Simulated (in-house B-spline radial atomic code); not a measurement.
# Lr⁷⁸⁺: binding energies from hole states

Aim: the cost of two holes at once in Lr⁷⁸⁺, against the sum of the two single holes.

Program: in-house B-spline radial atomic code version 1. Level of theory: Dirac-Hartree-Fock, average of configuration, Fermi nucleus, basis-set limit. These are calculated values, not measurements, unless marked.

### 1 The system

| Quantity | Value |
| --- | --- |
| element | lawrencium (Z = 103) |
| charge | +78 |
| electrons | 25 |
| configuration | [Ar] 3d7 |
| Hamiltonian | Dirac-Coulomb |
| nucleus | Fermi, rms radius 5.947 fm |

The outer shells:

[Ar] 3d7
```
[Ar] core
3d [↑↓][↑↓][↑ ][↑ ][↑ ]
```

The boxes draw the filling by Hund's rule, which heavy ions in jj coupling don't follow; these runs average over all states of the configuration.

The run's settings:

```ini
Z = 103
electrons = 25.0
configuration = [Ar] 3d7
hamiltonian = dirac
method = hf
spin_polarised = False
nucleus = fermi
rms_radius = 5.946506266393366
mass_number = 266
atomic_mass = 266.119874
speed_of_light = 137.035999084
```

This reference run was done before. Its total energy is -30973.734622 hartree, and its levels are (the highest eight at most):

| orbital | occupation | energy (eV) | <r> (bohr) |
| --- | --- | --- | --- |
| 2s1/2 | 2 | -36395.2 | 0.04684 |
| 2p1/2 | 2 | -35460.5 | 0.03722 |
| 2p3/2 | 4 | -28563.3 | 0.04888 |
| 3s1/2 | 2 | -13588.0 | 0.1198 |
| 3p1/2 | 2 | -13183.3 | 0.1114 |
| 3p3/2 | 4 | -11418.0 | 0.1301 |
| 3d3/2 | 2.8 | -10874.2 | 0.1109 |
| 3d5/2 | 4.2 | -10535.1 | 0.1163 |

Single holes known from earlier runs (ΔSCF): 1s 160364.4 eV, 2s 36376.6 eV, 2p1/2 35436.6 eV, 2p3/2 28546.2 eV, 3p3/2 11415.6 eV, 3d 10667.5 eV.

### 2 The 2p3/2 and 3p3/2 holes

In configurations, a minus sign after the shell means j = l − 1/2 and a plus sign j = l + 1/2; the count of electrons follows.

Settings: those of step 1 with these lines changed.

```diff
@@ -1,4 +1,4 @@
 Z = 103
-electrons = 25.0
-configuration = [Ar] 3d7
+electrons = 23.0
+configuration = 1s2 2s2 2p-2 2p+3 3s2 3p-2 3p+3 3d7
 hamiltonian = dirac
```

From the run's result record (rounded, not every field):

```text
{
  "status": "converged",
  "iterations": 14,
  "energy [hartree]": {"total": -29497.2998774, "kinetic": 40849.3577503, "nuclear": -73180.7818857, "coulomb": 3123.46382124, "exact_exchange": -289.339563202},
  "breit [hartree]": {"gaunt": 51.71451, "retardation": -4.722506, "frequency_dependence": -1.176189},
  "qed [hartree]": {"self_energy": 55.14015, "uehling": -16.92694, "wichmann_kroll": 1.008747},
  "recoil [hartree]": 0.03781651,
  "total_with_corrections [hartree]": -29412.2242884,
  "orbitals [hartree, bohr; first row names the columns]": [
    ["name", "occ", "eps", "<r>"],
    ["1s1/2", 2.0, -5928.4194, 0.011424],
    ["2s1/2", 2.0, -1362.0342, 0.046681],
    ["2p1/2", 2.0, -1331.0232, 0.037052],
    ["2p3/2", 3.0, -1013.7767, 0.045845],
    ["3s1/2", 2.0, -514.75681, 0.11876],
    ["3p1/2", 2.0, -501.2743, 0.11021],
    ["3p3/2", 3.0, -496.36394, 0.13136],
    ["3d3/2", 2.8, -416.31618, 0.10927],
    ["3d5/2", 4.2, -402.86959, 0.11463]
  ],
  "sum_r [bohr^k]": {"-1": 710.8782, "1": 1.967254, "2": 0.2392699},
  "energy_minus_base [hartree]": 1476.43474,
  "energy_minus_base_with_corrections [hartree]": 1472.43367
}
```

It took 0.56 s on 1 thread, shared host.

energy_minus_base is the energy less that of the reference run.

### 3 The 1s and 2p1/2 holes

Settings: those of step 2 with these lines changed.

```diff
@@ -2,3 +2,3 @@
 electrons = 23.0
-configuration = 1s2 2s2 2p-2 2p+3 3s2 3p-2 3p+3 3d7
+configuration = 1s1 2s2 2p-1 2p+4 3s2 3p6 3d7
 hamiltonian = dirac
```

From the record:

```text
{
  "status": "converged",
  "iterations": 8,
  "energy [hartree]": {"total": -23745.8167068, "kinetic": 31459.3816015, "nuclear": -57764.1983031, "coulomb": 2763.76369584, "exact_exchange": -204.763701048},
  "breit [hartree]": {"gaunt": 22.80716, "retardation": -3.064464, "frequency_dependence": -0.9183949},
  "qed [hartree]": {"self_energy": 34.83848, "uehling": -10.20951, "wichmann_kroll": 0.6047542},
  "recoil [hartree]": 0.0343967,
  "total_with_corrections [hartree]": -23701.7242908,
  "orbitals [hartree, bohr; first row names the columns]": [
    ["name", "occ", "eps", "<r>"],
    ["1s1/2", 1.0, -6008.8497, 0.011398],
    ["2s1/2", 2.0, -1381.1041, 0.046249],
    ["2p1/2", 1.0, -1358.9963, 0.036638],
    ["2p3/2", 4.0, -1091.6595, 0.048098],
    ["3s1/2", 2.0, -519.99543, 0.11779],
    ["3p1/2", 2.0, -507.03009, 0.10892],
    ["3p3/2", 4.0, -438.87584, 0.12747],
    ["3d3/2", 2.8, -419.46953, 0.10833],
    ["3d5/2", 4.2, -406.20371, 0.11365]
  ],
  "sum_r [bohr^k]": {"-1": 561.0521, "1": 2.07686, "2": 0.2548847},
  "energy_minus_base [hartree]": 7227.91791,
  "energy_minus_base_with_corrections [hartree]": 7182.93367
}
```

It took 0.34 s on 1 thread, shared host.

### 4 The 2s and 2p1/2 holes

Settings: those of step 3 with these lines changed.

```diff
@@ -2,3 +2,3 @@
 electrons = 23.0
-configuration = 1s1 2s2 2p-1 2p+4 3s2 3p6 3d7
+configuration = 1s2 2s1 2p-1 2p+4 3s2 3p6 3d7
 hamiltonian = dirac
```

From the record:

```text
{
  "status": "converged",
  "iterations": 7,
  "energy [hartree]": {"total": -28316.3295144, "kinetic": 38029.9060288, "nuclear": -69028.2811512, "coulomb": 2944.48185502, "exact_exchange": -262.436247094},
  "breit [hartree]": {"gaunt": 46.19297, "retardation": -4.508689, "frequency_dependence": -1.768641},
  "qed [hartree]": {"self_energy": 51.46826, "uehling": -15.5275, "wichmann_kroll": 0.9270911},
  "recoil [hartree]": 0.03775017,
  "total_with_corrections [hartree]": -28239.50827,
  "orbitals [hartree, bohr; first row names the columns]": [
    ["name", "occ", "eps", "<r>"],
    ["1s1/2", 2.0, -5952.793, 0.011417],
    ["2s1/2", 1.0, -1374.1007, 0.046603],
    ["2p1/2", 1.0, -1344.7282, 0.03699],
    ["2p3/2", 4.0, -1084.359, 0.048373],
    ["3s1/2", 2.0, -517.90254, 0.11816],
    ["3p1/2", 2.0, -504.3683, 0.10952],
    ["3p3/2", 4.0, -437.50254, 0.12787],
    ["3d3/2", 2.8, -418.99739, 0.10856],
    ["3d5/2", 4.2, -405.87822, 0.11382]
  ],
  "sum_r [bohr^k]": {"-1": 670.5299, "1": 2.048754, "2": 0.2539859},
  "energy_minus_base [hartree]": 2657.40511,
  "energy_minus_base_with_corrections [hartree]": 2645.14969
}
```

Wall time 0.3 s (1 thread, shared host).

### 5 The 2p3/2 and 3d holes

Settings: those of step 4 with these lines changed.

```diff
@@ -2,3 +2,3 @@
 electrons = 23.0
-configuration = 1s2 2s1 2p-1 2p+4 3s2 3p6 3d7
+configuration = 1s2 2s2 2p-2 2p+3 3s2 3p6 3d6
 hamiltonian = dirac
```

From the record:

```text
{
  "status": "converged",
  "iterations": 7,
  "energy [hartree]": {"total": -29523.3733343, "kinetic": 40895.1843898, "nuclear": -73241.4328613, "coulomb": 3115.4084965, "exact_exchange": -292.533359237},
  "breit [hartree]": {"gaunt": 52.08209, "retardation": -4.793059, "frequency_dependence": -1.296596},
  "qed [hartree]": {"self_energy": 55.38617, "uehling": -16.9278, "wichmann_kroll": 1.008962},
  "recoil [hartree]": 0.03790667,
  "total_with_corrections [hartree]": -29437.8756569,
  "orbitals [hartree, bohr; first row names the columns]": [
    ["name", "occ", "eps", "<r>"],
    ["1s1/2", 2.0, -5928.144, 0.011425],
    ["2s1/2", 2.0, -1362.7363, 0.046684],
    ["2p1/2", 2.0, -1331.42, 0.03706],
    ["2p3/2", 3.0, -1075.8414, 0.048783],
    ["3s1/2", 2.0, -515.63185, 0.1187],
    ["3p1/2", 2.0, -501.66853, 0.11016],
    ["3p3/2", 4.0, -434.92934, 0.12843],
    ["3d3/2", 2.4, -416.95757, 0.10916],
    ["3d5/2", 3.6, -403.71026, 0.11453]
  ],
  "sum_r [bohr^k]": {"-1": 711.467, "1": 1.98242, "2": 0.2435758},
  "energy_minus_base [hartree]": 1450.36129,
  "energy_minus_base_with_corrections [hartree]": 1446.7823
}
```

Run time: 0.29 s. Hardware: 1 thread, shared host.

### 6 The 1s and 1s holes

Settings: those of step 5 with these lines changed.

```diff
@@ -2,3 +2,3 @@
 electrons = 23.0
-configuration = 1s2 2s2 2p-2 2p+3 3s2 3p6 3d6
+configuration = 2s2 2p6 3s2 3p6 3d7
 hamiltonian = dirac
```

From the record:

```text
{
  "status": "converged",
  "iterations": 7,
  "energy [hartree]": {"total": -19106.2552165, "kinetic": 24798.682594, "nuclear": -46411.2844112, "coulomb": 2737.50097536, "exact_exchange": -231.154374627},
  "breit [hartree]": {"gaunt": 15.38721, "retardation": -1.270514, "frequency_dependence": -0.08132055},
  "qed [hartree]": {"self_energy": 14.85774, "uehling": -3.870606, "wichmann_kroll": 0.2302464},
  "recoil [hartree]": 0.03113028,
  "total_with_corrections [hartree]": -19080.9713273,
  "orbitals [hartree, bohr; first row names the columns]": [
    ["name", "occ", "eps", "<r>"],
    ["2s1/2", 2.0, -1387.8864, 0.046072],
    ["2p1/2", 2.0, -1368.3703, 0.036202],
    ["2p3/2", 4.0, -1095.9471, 0.047908],
    ["3s1/2", 2.0, -521.35971, 0.11749],
    ["3p1/2", 2.0, -509.72611, 0.10845],
    ["3p3/2", 4.0, -439.79584, 0.12719],
    ["3d3/2", 2.8, -419.93492, 0.10813],
    ["3d5/2", 4.2, -406.29378, 0.11358]
  ],
  "sum_r [bohr^k]": {"-1": 450.6842, "1": 2.0966, "2": 0.255264},
  "energy_minus_base [hartree]": 11867.4794,
  "energy_minus_base_with_corrections [hartree]": 11803.6866
}
```

Wall time 0.27 s (1 thread, shared host).

### 7 Binding energies

| two holes | ΔSCF (eV) | less the two single holes (eV) |
| --- | --- | --- |
| 2p3/2 and 3p3/2 | 40175.8 | 213.95 |
| 1s and 2p1/2 | 196681.7 | 880.60 |
| 2s and 2p1/2 | 72311.7 | 498.40 |
| 2p3/2 and 3d | 39466.3 | 252.63 |
| 1s and 1s | 322930.6 | 2201.71 |

**Reading.** Two holes cost more than the sum of each, because the second electron leaves a more charged ion. The excess runs from 214.0 eV (2p3/2 and 3p3/2) to 2201.7 eV (1s and 1s); it tends to be largest where both holes are compact. Two partly filled shells share a symmetry and can mix in the average, which may lower the energy, in these hole states: 2p3/2 and 3p3/2. Values are for the free ion, measured from the vacuum level.
